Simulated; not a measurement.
# Yb2P6Os: one candidate of a structure search, part 3 of 4

Aim: relax a trial structure of Yb2P6Os and see where it ends.

DFT PBE, scalar-relativistic, plane waves, PAW. Earlier steps stand in the parts before.

## Step 4: Spin check on a coarse mesh

input.yaml

```yaml
crystal:
  lattice:
    - [0.0, 4.3016010059, 4.3016010059]
    - [4.3016010059, 0.0, 4.3016010059]
    - [4.3016010059, 4.3016010059, 0.0]
  atoms:
    - { symbol: Yb, position: [0.25, 0.25, 0.25], spin: 1.0 }
    - { symbol: Yb, position: [0.75, 0.75, 0.75], spin: 1.0 }
    - { symbol: P, position: [0.7232537785, 0.2767462215, 0.7232537785] }
    - { symbol: P, position: [0.2767462215, 0.2767462215, 0.7232537785] }
    - { symbol: P, position: [0.7232537785, 0.7232537785, 0.2767462215] }
    - { symbol: P, position: [0.2767462215, 0.7232537785, 0.2767462215] }
    - { symbol: P, position: [0.2767462215, 0.7232537785, 0.7232537785] }
    - { symbol: P, position: [0.7232537785, 0.2767462215, 0.2767462215] }
    - { symbol: Os, position: [0.0, 0.0, 0.0], spin: 1.0 }
basis:
  ecutwfc: 420
kpoints:
  mp_grid: { grid: [4, 4, 4] }
hamiltonian:
  xc: pbe
scf:
  occupations: { method: gaussian, width: 0.1 }
  lower_state_search: "off"
output:
  forces: true
  stress: true
  eigenvalues: true
  populations: true
magnetization:
  spin_polarized: true
```

Started as:

```console
dft run input.yaml --threads 1 --pin off --max-ram 2048MiB --backend cpu --events-out ev --progress --plain --runs-dir out
```

What it wrote, cut to the lines that bear on the results:

```text
[...]
SCF converged after 24 iterations
Magnetization: -0.0000 μB (47.0000 up, 47.0000 down)
Absolute magnetization: 0.0000 μB (∫|ρ↑−ρ↓|, with the PAW one-centre terms)
Spin contamination: 0.0000 ħ² per cell (⟨S²⟩ above its minimum at these occupations)
[...]
Free energy (F): -43510.652964 eV
[...]
E sigma→0 (E₀):  -43510.640357 eV
Entropy (-TS):   -0.025214 eV (-2.802 meV/atom)
Fermi energy:    13.187517 eV
[...]
--- Band table (eV; the first three rows and the last of 16) ---
[...]
--- Löwdin populations: 9 sites ---
  site symbol       q [e]    m [muB]
     0     Yb     24.2127    -0.0000
     1     Yb     24.2127    -0.0000
     2      P      4.8921     0.0000
     3      P      4.8921     0.0000
     4      P      4.8921     0.0000
     5      P      4.8921     0.0000
     6      P      4.8921     0.0000
     7      P      4.8921     0.0000
     8     Os     15.6382    -0.0000
  spilling = 0.006214 (of n_electrons = 94.000000)
```

Run time: 26 s. Hardware: 1 thread of Arm Neoverse V1, shared host; peak memory 0.56 GiB.

Per atom:

```tsv
atom	Löwdin electrons
Yb1	24.21
Yb2	24.21
P3	4.89
P4	4.89
P5	4.89
P6	4.89
P7	4.89
P8	4.89
Os9	15.64
```

The Löwdin counts miss 0.58 of the 94 electrons, which the atomic orbitals do not span, so they are no charges.

The same cell is solved with trial moments on Os and Yb. The largest site moment that stays is 0.00 μB and the cell's total 0.00 μB. The workflow keeps spin only above 0.25 μB on a site, so the next run goes without spin.

## Step 5: Relaxation on the finer mesh

The end of the coarse run is made exact in the group found at a tolerance of 0.06 Å and reduced to its primitive cell.

input.yaml

```yaml
crystal:
  lattice:
    - [0.0, 4.3016010059, 4.3016010059]
    - [4.3016010059, 0.0, 4.3016010059]
    - [4.3016010059, 4.3016010059, 0.0]
  atoms:
    - { symbol: Yb, position: [0.25, 0.25, 0.25] }
    - { symbol: Yb, position: [0.75, 0.75, 0.75] }
    - { symbol: P, position: [0.7232537785, 0.2767462215, 0.7232537785] }
    - { symbol: P, position: [0.2767462215, 0.2767462215, 0.7232537785] }
    - { symbol: P, position: [0.7232537785, 0.7232537785, 0.2767462215] }
    - { symbol: P, position: [0.2767462215, 0.7232537785, 0.2767462215] }
    - { symbol: P, position: [0.2767462215, 0.7232537785, 0.7232537785] }
    - { symbol: P, position: [0.7232537785, 0.2767462215, 0.2767462215] }
    - { symbol: Os, position: [0.0, 0.0, 0.0] }
basis:
  ecutwfc: 420
kpoints:
  mp_grid: { grid: [8, 8, 8] }
hamiltonian:
  xc: pbe
scf:
  occupations: { method: gaussian, width: 0.1 }
output:
  forces: true
  stress: true
  eigenvalues: true
relax:
  adjacent_minimum: "off"
  f_tol: 0.01
  max_steps: 80
  cell: { stress_tol: 0.05 }
```

Started as:

```console
dft run input.yaml --threads 1 --pin off --max-ram 2048MiB --backend cpu --events-out ev --progress --plain --runs-dir out
```

What it wrote:

```text
Warning: RAYON_NUM_THREADS=1 ignored (pool sized by the plan → 1); use --threads N
Engine: dft, aarch64-unknown-linux-gnu
Pseudopotentials: kind: paw
Pseudopotential: Yb, paw, valence charge 24, recommended cutoff 420 eV (normal), Yb.paw
Pseudopotential: P, paw, valence charge 5, recommended cutoff 420 eV (normal), P.paw
Pseudopotential: Os, paw, valence charge 16, recommended cutoff 420 eV (normal), Os.paw
Functional definition: PBE
  parameter kappa = 0.804
  parameter beta = 0.06672455060314922
  exchange = pbe_x(kappa = kappa, mu = beta*pi^2/3)
  correlation = pbe_c(beta = beta)
Crystal: 9 atoms, lattice volume = 159.192 Å³
Basis set: ecut = 420 eV, 3119 PW (Γ), exchange–correlation on 90×90×90 points (8 copies of the dense FFT grid, shifted against one another)
Bands: 57, of which v1, the nominal top of the filled ones, is band 47 counted from 1 (46 counted from 0)
Symmetry: 48 space group operations
Space group: Fm-3m (ITA 225), of the structure as read, at distance tolerance 5.4e-5 Å
k-points: 29 of 512
Non-local potential: Yb, projectors of the file, l = 0: 3, l = 1: 2, l = 2: 2, l = 3: 3
Non-local potential: P, projectors of the file, l = 0: 2, l = 1: 2, l = 2: 2
Non-local potential: Os, projectors of the file, l = 0: 3, l = 1: 2, l = 2: 2, l = 3: 1
PAW form: soft (Blöchl's): semilocal exchange-correlation on the pseudo side does not see the compensation charge
PAW one-centre angular grid: Yb, 590 points (default); XC on 64 Gauss nodes
PAW one-centre angular grid: P, 110 points (default); XC on 64 Gauss nodes
PAW one-centre angular grid: Os, 590 points (default); XC on 64 Gauss nodes
Initial density: superposition of atomic densities (neutral atoms: chi_scale 0, normalization atom), corrected by the library's trained network
Initial wavefunctions: pseudopotential atomic-orbital guess
Functional: x = pbe(κ = 0.804, μ = 0.2195149727645171), c = pbe(β = 0.06672455060314922)
SCF iter   1: F=—  HF=-43510.690233 eV  |F-HF|=—  |Δ(HF+E_count)|=         —  Δρ=6.51e-3  dr2=1.27e-1  ethr=1.77e-3  ⟨swp⟩=7.7  Hψ=7150  notcnv=0
preconditioner: auto → Kerker (q_TF=auto, 2.499 Å⁻¹)  [metal: Δε(μ)=0.077 eV  Ē_g=8.445 eV  σ=0.100 eV  W_gap=0.37  n_scr=50 (ndim 8)  ℏωp=26.7 eV  f_vac=0.000  D(μ)=4.76/eV (n_scr^D=26)]
SCF iter   2: F=—  HF=-43510.684514 eV  |F-HF|=—  |Δ(HF+E_count)|=   5.72e-3  Δρ=3.23e-3  dr2=3.19e-2  ethr=1.35e-4  ⟨swp⟩=1.7  Hψ=2285  notcnv=0
SCF iter   3: F=—  HF=-43510.681890 eV  |F-HF|=—  |Δ(HF+E_count)|=   2.62e-3  Δρ=6.35e-4  dr2=7.29e-4  ethr=3.39e-5  ⟨swp⟩=2.0  Hψ=2374  notcnv=0
SCF iter   4: F=—  HF=-43510.681813 eV  |F-HF|=—  |Δ(HF+E_count)|=   7.68e-5  Δρ=2.10e-4  dr2=1.23e-4  ethr=7.75e-7  ⟨swp⟩=2.1  Hψ=2842  notcnv=0
SCF iter   5: F=—  HF=-43510.681779 eV  |F-HF|=—  |Δ(HF+E_count)|=   3.38e-5  Δρ=6.42e-5  dr2=1.14e-5  ethr=1.31e-7  ⟨swp⟩=2.0  Hψ=2451  notcnv=0
SCF iter   6: F=—  HF=-43510.681896 eV  |F-HF|=—  |Δ(HF+E_count)|=   1.17e-4  Δρ=2.12e-5  dr2=1.15e-6  ethr=1.21e-8  ⟨swp⟩=2.1  Hψ=2386  notcnv=0
SCF iter   7: F=—  HF=-43510.681896 eV  |F-HF|=—  |Δ(HF+E_count)|=   2.04e-7  Δρ=9.66e-6  dr2=1.89e-7  ethr=1.22e-9  ⟨swp⟩=2.0  Hψ=2921  notcnv=0
SCF iter   8: F=-43510.681896 eV  HF=-43510.681896 eV  |F-HF|=4.22e-8  |Δ(HF+E_count)|=   5.41e-9  Δρ=2.33e-6  dr2=8.91e-9  ethr=1.06e-10  ⟨swp⟩=11.3  Hψ=8289  notcnv=0
SCF 1 converged in 8 iterations: F = -43510.681896 eV  dr2 = 8.91e-9
relax step   1: F+E_penalty+E_count = -43510.68189562 eV  Δ(F+E_penalty+E_count) = +0.000e0 eV  max|allowed force component| = 6.407e-2 eV/Å  Δτ_max = 0.0000 Å  P = -0.072 GPa  Ω = 159.192 Å³  (8 SCF iters, dr2 threshold 1.00e-7 eV, accepted)
Crystal: 9 atoms, lattice volume = 158.929 Å³
Initial density: handed on by an earlier stage of this run
Initial wavefunctions: those handed on with the density
iter 1 solved again at ethr=1.04e-7 eV; its pass at ethr=3.10e-3 eV (dr2=9.74e-5 eV) is discarded
SCF iter   1: F=—  HF=-43510.682948 eV  |F-HF|=—  |Δ(HF+E_count)|=         —  Δρ=1.93e-4  dr2=7.56e-5  ethr=1.04e-7  ⟨swp⟩=3.0  Hψ=8045  notcnv=0
preconditioner: auto → Kerker (q_TF=auto, 2.500 Å⁻¹)  [metal: Δε(μ)=0.031 eV  Ē_g=8.448 eV  σ=0.100 eV  W_gap=0.17  n_scr=50 (ndim 8)  ℏωp=26.7 eV  f_vac=0.000  D(μ)=5.00/eV (n_scr^D=26)]
SCF iter   2: F=—  HF=-43510.682947 eV  |F-HF|=—  |Δ(HF+E_count)|=   1.42e-6  Δρ=1.19e-4  dr2=2.95e-5  ethr=8.04e-8  ⟨swp⟩=1.0  Hψ=1653  notcnv=0
iter 3 did not close the SCF: its close was put off for the readings that it lacked (scf_convergence_deferred on its scf_iter line)
SCF iter   3: F=-43510.682946 eV  HF=-43510.682946 eV  |F-HF|=1.68e-7  |Δ(HF+E_count)|=   1.39e-6  Δρ=1.03e-5  dr2=2.06e-7  ethr=3.14e-8  ⟨swp⟩=2.0  Hψ=1930  notcnv=0
iter 4 did not close the SCF: its close was put off for the readings that it lacked (scf_convergence_deferred on its scf_iter line)
SCF iter   4: F=-43510.682946 eV  HF=-43510.682946 eV  |F-HF|=6.72e-9  |Δ(HF+E_count)|=   3.26e-8  Δρ=3.90e-6  dr2=1.90e-8  ethr=2.19e-10  ⟨swp⟩=2.5  Hψ=3087  notcnv=0
iter 5 did not close the SCF: its close was put off for the readings that it lacked (scf_convergence_deferred on its scf_iter line)
SCF iter   5: F=-43510.682946 eV  HF=-43510.682946 eV  |F-HF|=2.84e-10  |Δ(HF+E_count)|=   3.70e-9  Δρ=8.27e-7  dr2=1.10e-9  ethr=2.02e-11  ⟨swp⟩=2.3  Hψ=2734  notcnv=0
SCF iter   6: F=-43510.682946 eV  HF=-43510.682946 eV  |F-HF|=2.55e-10  |Δ(HF+E_count)|=  1.31e-10  Δρ=3.27e-7  dr2=2.92e-10  ethr=1.17e-12  ⟨swp⟩=3.0  Hψ=6249  notcnv=0
SCF 2 converged in 6 iterations: F = -43510.682946 eV  dr2 = 2.92e-10
relax step   2: F+E_penalty+E_count = -43510.68294572 eV  Δ(F+E_penalty+E_count) = -1.050e-3 eV  max|allowed force component| = 1.401e-2 eV/Å  Δτ_max = 0.0038 Å  P = -0.055 GPa  Ω = 158.929 Å³  energy of the carried Pulay correction = +6.303e-5 eV  (6 SCF iters, dr2 threshold 2.57e-7 eV, accepted)
Crystal: 9 atoms, lattice volume = 158.735 Å³
iter 1 solved again at ethr=6.75e-8 eV; its pass at ethr=3.10e-3 eV (dr2=6.35e-5 eV) is discarded
SCF iter   1: F=—  HF=-43510.682975 eV  |F-HF|=—  |Δ(HF+E_count)|=         —  Δρ=1.30e-4  dr2=2.10e-5  ethr=6.75e-8  ⟨swp⟩=2.8  Hψ=7405  notcnv=0
preconditioner: auto → Kerker (q_TF=auto, 2.500 Å⁻¹)  [metal: Δε(μ)=0.031 eV  Ē_g=8.451 eV  σ=0.100 eV  W_gap=0.17  n_scr=50 (ndim 8)  ℏωp=26.7 eV  f_vac=0.000  D(μ)=5.01/eV (n_scr^D=26)]
SCF iter   2: F=—  HF=-43510.682985 eV  |F-HF|=—  |Δ(HF+E_count)|=   1.03e-5  Δρ=6.00e-5  dr2=4.41e-6  ethr=2.24e-8  ⟨swp⟩=1.0  Hψ=1653  notcnv=0
SCF iter   3: F=—  HF=-43510.683073 eV  |F-HF|=—  |Δ(HF+E_count)|=   8.80e-5  Δρ=1.62e-5  dr2=3.92e-7  ethr=4.69e-9  ⟨swp⟩=1.6  Hψ=1931  notcnv=0
SCF iter   4: F=—  HF=-43510.683073 eV  |F-HF|=—  |Δ(HF+E_count)|=   1.34e-8  Δρ=4.53e-6  dr2=2.88e-8  ethr=4.17e-10  ⟨swp⟩=2.1  Hψ=2752  notcnv=0
iter 5 did not close the SCF: its close was put off for the readings that it lacked (scf_convergence_deferred on its scf_iter line)
SCF iter   5: F=-43510.683073 eV  HF=-43510.683073 eV  |F-HF|=5.09e-10  |Δ(HF+E_count)|=   1.27e-9  Δρ=1.19e-6  dr2=1.15e-9  ethr=3.06e-11  ⟨swp⟩=2.1  Hψ=2848  notcnv=0
SCF iter   6: F=-43510.683073 eV  HF=-43510.683073 eV  |F-HF|=9.02e-10  |Δ(HF+E_count)|=   2.34e-9  Δρ=2.45e-7  dr2=1.41e-10  ethr=1.22e-12  ⟨swp⟩=3.9  Hψ=7263  notcnv=0
SCF 3 converged in 6 iterations: F = -43510.683073 eV  dr2 = 1.41e-10
relax step   3: F+E_penalty+E_count = -43510.68307320 eV  Δ(F+E_penalty+E_count) = -1.275e-4 eV  max|allowed force component| = 1.082e-3 eV/Å  Δτ_max = 0.0013 Å  P = +0.017 GPa  Ω = 158.735 Å³  energy of the carried Pulay correction = +1.097e-4 eV  (6 SCF iters, dr2 threshold 1.23e-8 eV, accepted)
Initial wavefunctions: pseudopotential atomic-orbital guess (no wavefunctions were taken with the density)
iter 1 solved again at ethr=2.72e-7 eV; its pass at ethr=3.10e-3 eV (dr2=2.56e-4 eV) is discarded
SCF iter   1: F=—  HF=-43510.682851 eV  |F-HF|=—  |Δ(HF+E_count)|=         —  Δρ=4.10e-6  dr2=5.21e-9  ethr=2.72e-7  ⟨swp⟩=4.0  Hψ=12525  notcnv=0
eigensolver tolerance schedule: the retry pair's looser diagonalisation over-reported the residual by 49084.05 of it (diagonalisation noise at an unbounded share of the residual, at the tolerance the schedule requests for it); recorded, not acted on — ethr = c·dr2/N_el stays at c = 1.0e-1
preconditioner: auto → Kerker (q_TF=auto, 2.500 Å⁻¹)  [metal: Δε(μ)=0.031 eV  Ē_g=8.452 eV  σ=0.100 eV  W_gap=0.17  n_scr=50 (ndim 8)  ℏωp=26.7 eV  f_vac=0.000  D(μ)=5.01/eV (n_scr^D=26)]
SCF iter   2: F=—  HF=-43510.682952 eV  |F-HF|=—  |Δ(HF+E_count)|=   1.01e-4  Δρ=2.59e-6  dr2=5.40e-9  ethr=5.54e-12  ⟨swp⟩=4.1  Hψ=5724  notcnv=0
SCF iter   3: F=—  HF=-43510.682952 eV  |F-HF|=—  |Δ(HF+E_count)|=  5.53e-10  Δρ=1.18e-6  dr2=2.33e-9  ethr=5.54e-12  ⟨swp⟩=2.3  Hψ=2853  notcnv=0
SCF iter   4: F=—  HF=-43510.682952 eV  |F-HF|=—  |Δ(HF+E_count)|=  1.31e-10  Δρ=4.28e-7  dr2=4.26e-10  ethr=2.48e-12  ⟨swp⟩=2.0  Hψ=2005  notcnv=0
iter 5 did not close the SCF: its close was put off for the readings that it lacked (scf_convergence_deferred on its scf_iter line)
SCF iter   5: F=-43510.682952 eV  HF=-43510.682952 eV  |F-HF|=8.73e-11  |Δ(HF+E_count)|=  4.37e-11  Δρ=1.92e-7  dr2=8.48e-11  ethr=1.00e-12  ⟨swp⟩=1.1  Hψ=1657  notcnv=0
SCF iter   6: F=-43510.682952 eV  HF=-43510.682952 eV  |F-HF|=1.46e-11  |Δ(HF+E_count)|=  1.46e-11  Δρ=6.18e-8  dr2=9.78e-12  ethr=1.00e-12  ⟨swp⟩=5.6  Hψ=7367  notcnv=0
SCF 4 converged in 6 iterations: F = -43510.682952 eV  dr2 = 9.78e-12
relax step   4: F+E_penalty+E_count = -43510.68295180 eV  Δ(F+E_penalty+E_count) = +1.214e-4 eV  max|allowed force component| = 1.082e-3 eV/Å  Δτ_max = 0.0000 Å  P = +0.016 GPa  Ω = 158.735 Å³  stress off target by 1.64e-2 GPa  SCF on the basis re-selected at this cell (its energy is not comparable with the rows above)  (6 SCF iters)
basis re-selected at this cell: Δ(F+E_penalty+E_count) = +1.214e-4 eV, ΔP = -0.001 GPa vs the last step (what re-selecting the basis moved, of the pressure what is left beyond the Pulay correction that the steps carried, after the strain that the cell walked since its last selection, with what the two solves' SCF thresholds leave and, on support functions, any second-order correction that the steps lacked; it is no measure of the basis error at this ecutwfc). This SCF's stress stands 1.64e-2 GPa from its target on what of the cell is left free (relax.cell.stress_tol is 5.00e-2 GPa) and its largest allowed force component is 1.08e-3 eV/Å (relax.f_tol is 1.00e-2 eV/Å): within both
SCF converged after 6 iterations
Free energy (F): -43510.682952 eV
Harris-Foulkes:  -43510.682952 eV  (|F-HF|=1.46e-11)
Internal energy: -43510.657908 eV  (E = F + TS)
E sigma→0 (E₀):  -43510.670430 eV
Entropy (-TS):   -0.025043 eV (-2.783 meV/atom)
Fermi energy:    13.274879 eV
--- Per-component energies (eV) ---
  E_band       = 49.276362
  E_kinetic    = 1700.847443
  E_local      = -14554.291016  (includes V_loc(G=0)·N_el)
  E_nonlocal   = 1287.292641
  E_hartree    = 6342.077255
  E_xc         = -967.157887
  E_vxc        = -1062.348639  (∫ρ·V_xc dr)
  E_paw        = -27126.993318  (= ΣΔE_a)
  E_vpaw       = -6.378700  (= ΣTr[D̂ρ^β])
  E_aug_tail   = -0.000029  (compensation charges beyond the density's cutoff)
  E_ewald      = -10192.432997
  E_smearing   = -0.025043  (= −TS)
  E_closure    = 0.000000  (closes the sum)
  Σ components = -43510.682952   (vs F -43510.682952, Δ=0.00e0)
--- Forces (eV/Å), atoms counted from 1 ---
  atom   1  Yb    -0.00000000    -0.00000000    -0.00000000
  atom   2  Yb     0.00000000     0.00000000     0.00000000
  atom   3  P      0.00000000    -0.00108228     0.00000000
  atom   4  P     -0.00000000    -0.00000000     0.00108228
  atom   5  P      0.00000000    -0.00000000    -0.00108228
  atom   6  P     -0.00000000     0.00108228    -0.00000000
  atom   7  P     -0.00108228     0.00000000     0.00000000
  atom   8  P      0.00108228    -0.00000000    -0.00000000
  atom   9  Os    -0.00000000     0.00000000    -0.00000000
  max |Σ_I F_I| component: 2.77e-17 eV/Å
--- Stress (GPa, compression-positive) ---
        0.016447       0.000000       0.000000
        0.000000       0.016447       0.000000
        0.000000       0.000000       0.016447
  P = ⅓ Tr σ = 0.0164 GPa (0.164 kbar)
--- Band table (eV; the first three rows and the last of 29) ---
  k-point 0: bands = ["-73.0648", "-38.3790", "-38.3770", "-32.5762", "-32.5762", "-32.5762", "-10.7603", "-10.7603", "-10.7603", "-10.7193", "-10.7193", "-10.7193", "-0.9832", "2.5712", "2.5712", "2.5712", "3.6980", "3.6980", "5.3062", "7.5061", "7.5061", "7.5061", "8.4323", "8.4323", "8.4323", "10.6070", "10.6070", "11.5317", "11.5317", "11.5317", "12.1159", "12.1159", "12.1159", "12.6041", "12.6041", "12.6041", "12.6395", "12.6471", "12.6628", "12.6628", "12.6628", "12.7131", "12.7131", "12.7131", "13.4229", "13.4229", "13.4229", "13.6540", "13.8363", "15.2799", "15.2799", "15.2799", "15.4926", "15.4926", "16.0959", "16.0959", "16.0959"]
  k-point 1: bands = ["-73.0648", "-38.3789", "-38.3770", "-32.5762", "-32.5762", "-32.5762", "-10.7596", "-10.7589", "-10.7589", "-10.7220", "-10.7210", "-10.7210", "-0.9019", "2.3221", "2.5511", "2.5511", "3.7414", "3.7414", "5.6044", "7.4959", "7.5810", "7.5810", "8.2102", "8.3577", "8.3577", "10.7842", "10.7842", "11.1184", "11.1184", "11.4606", "12.1482", "12.2818", "12.2818", "12.5975", "12.6043", "12.6043", "12.6466", "12.6527", "12.6615", "12.6615", "12.6636", "12.7123", "12.7168", "12.7168", "13.3069", "13.3069", "13.4555", "13.9820", "14.1106", "14.8925", "15.1407", "15.1407", "15.5835", "15.5835", "15.9038", "15.9528", "15.9528"]
  k-point 2: bands = ["-73.0648", "-38.3787", "-38.3773", "-32.5762", "-32.5762", "-32.5762", "-10.7572", "-10.7549", "-10.7549", "-10.7291", "-10.7259", "-10.7259", "-0.6731", "1.7965", "2.5079", "2.5079", "3.8413", "3.8413", "6.1585", "7.6471", "7.7336", "7.8020", "7.8020", "8.2155", "8.2155", "10.3447", "10.3447", "11.1660", "11.2274", "11.2274", "12.2322", "12.4545", "12.4545", "12.5770", "12.6042", "12.6042", "12.6512", "12.6603", "12.6612", "12.6612", "12.6688", "12.7106", "12.7253", "12.7253", "13.1739", "13.1739", "13.5581", "14.1018", "14.6846", "14.7375", "14.7375", "14.8901", "15.1309", "15.1309", "15.4557", "16.2389", "16.2389"]
  k-point 28: bands = ["-73.0648", "-38.3780", "-38.3780", "-32.5762", "-32.5762", "-32.5762", "-10.7797", "-10.7781", "-10.7424", "-10.7424", "-10.7100", "-10.7095", "-0.0258", "1.5964", "2.1395", "2.1395", "3.0761", "4.0130", "7.1899", "7.6527", "7.6527", "7.7454", "8.9340", "8.9340", "9.1613", "9.6170", "10.7808", "10.7808", "10.9618", "11.0243", "11.1403", "11.1403", "12.5150", "12.5564", "12.6394", "12.6394", "12.6474", "12.6488", "12.6628", "12.6872", "12.6930", "12.6930", "12.7108", "12.7108", "12.7122", "12.7369", "12.8949", "13.0894", "13.4475", "13.4475", "14.5724", "14.5724", "14.8948", "15.2959", "16.7341", "17.0594", "17.4938"]
--- Relaxed structure (3 steps of the walk, 3 accepted, 1 SCFs on fresh bases) ---
  F+E_penalty+E_count = -43510.68295180 eV   max|allowed force component| = 1.082e-3 eV/Å   (the final SCF, on the basis selected at the relaxed cell)
  cell:  # Å, volume = 158.7350 Å³
    - [-3.82152902467169e-35, 4.297483480376182, 4.297483480376182]
    - [4.297483480376182, -1.7515341363078591e-34, 4.297483480376182]
    - [4.297483480376182, 4.297483480376182, -5.509371010568356e-34]
  atoms:
    - { symbol: Yb, position: [0.25, 0.25, 0.25] }
    - { symbol: Yb, position: [0.7499999999999999, 0.7499999999999999, 0.7499999999999999] }
    - { symbol: P, position: [0.7226664750875502, 0.2773335249124498, 0.7226664750875502] }
    - { symbol: P, position: [0.2773335249124496, 0.2773335249124496, 0.7226664750875504] }
    - { symbol: P, position: [0.7226664750875502, 0.7226664750875502, 0.2773335249124498] }
    - { symbol: P, position: [0.2773335249124496, 0.7226664750875504, 0.27733352491244956] }
    - { symbol: P, position: [0.2773335249124498, 0.7226664750875502, 0.7226664750875502] }
    - { symbol: P, position: [0.7226664750875504, 0.2773335249124496, 0.27733352491244956] }
    - { symbol: Os, position: [-5.601026589342632e-20, 1.6803079768027844e-20, 2.2404106357370432e-20] }
```

It took 76 s on 1 thread of Arm Neoverse V1, shared host; peak memory 0.56 GiB.

The steps of the relaxation:

```
step  energy from step 1 (eV/cell)  largest force component (eV/Å)  pressure (GPa)  volume (Å³)
   1                        0.0000                          0.0641           -0.07       159.19
   2                       -0.0010                          0.0140           -0.05       158.93
   3                       -0.0012                          0.0011            0.02       158.73
   4                       -0.0011                          0.0011            0.02       158.73
```

Step 1 is the start. Step 4 repeats the geometry before it on a plane-wave basis chosen anew for that cell, so its energy need not be comparable with the rows above.

Lengths and angles in the start's conventional setting:

|  | before | after | change |
| --- | --- | --- | --- |
| a (Å) | 8.603 | 8.595 | -0.1 % |
| b (Å) | 8.603 | 8.595 | -0.1 % |
| c (Å) | 8.603 | 8.595 | -0.1 % |
| volume (Å³/atom) | 17.69 | 17.64 | -0.3 % |
| shortest distance (Å) | 2.381 | 2.384 | +0.1 % |
| space group (0.01 Å) | Fm-3m | Fm-3m | same |

The run keeps the 48 symmetry operations of the start, so it could not have lowered the symmetry.

(Continued in part 4 of 4.)
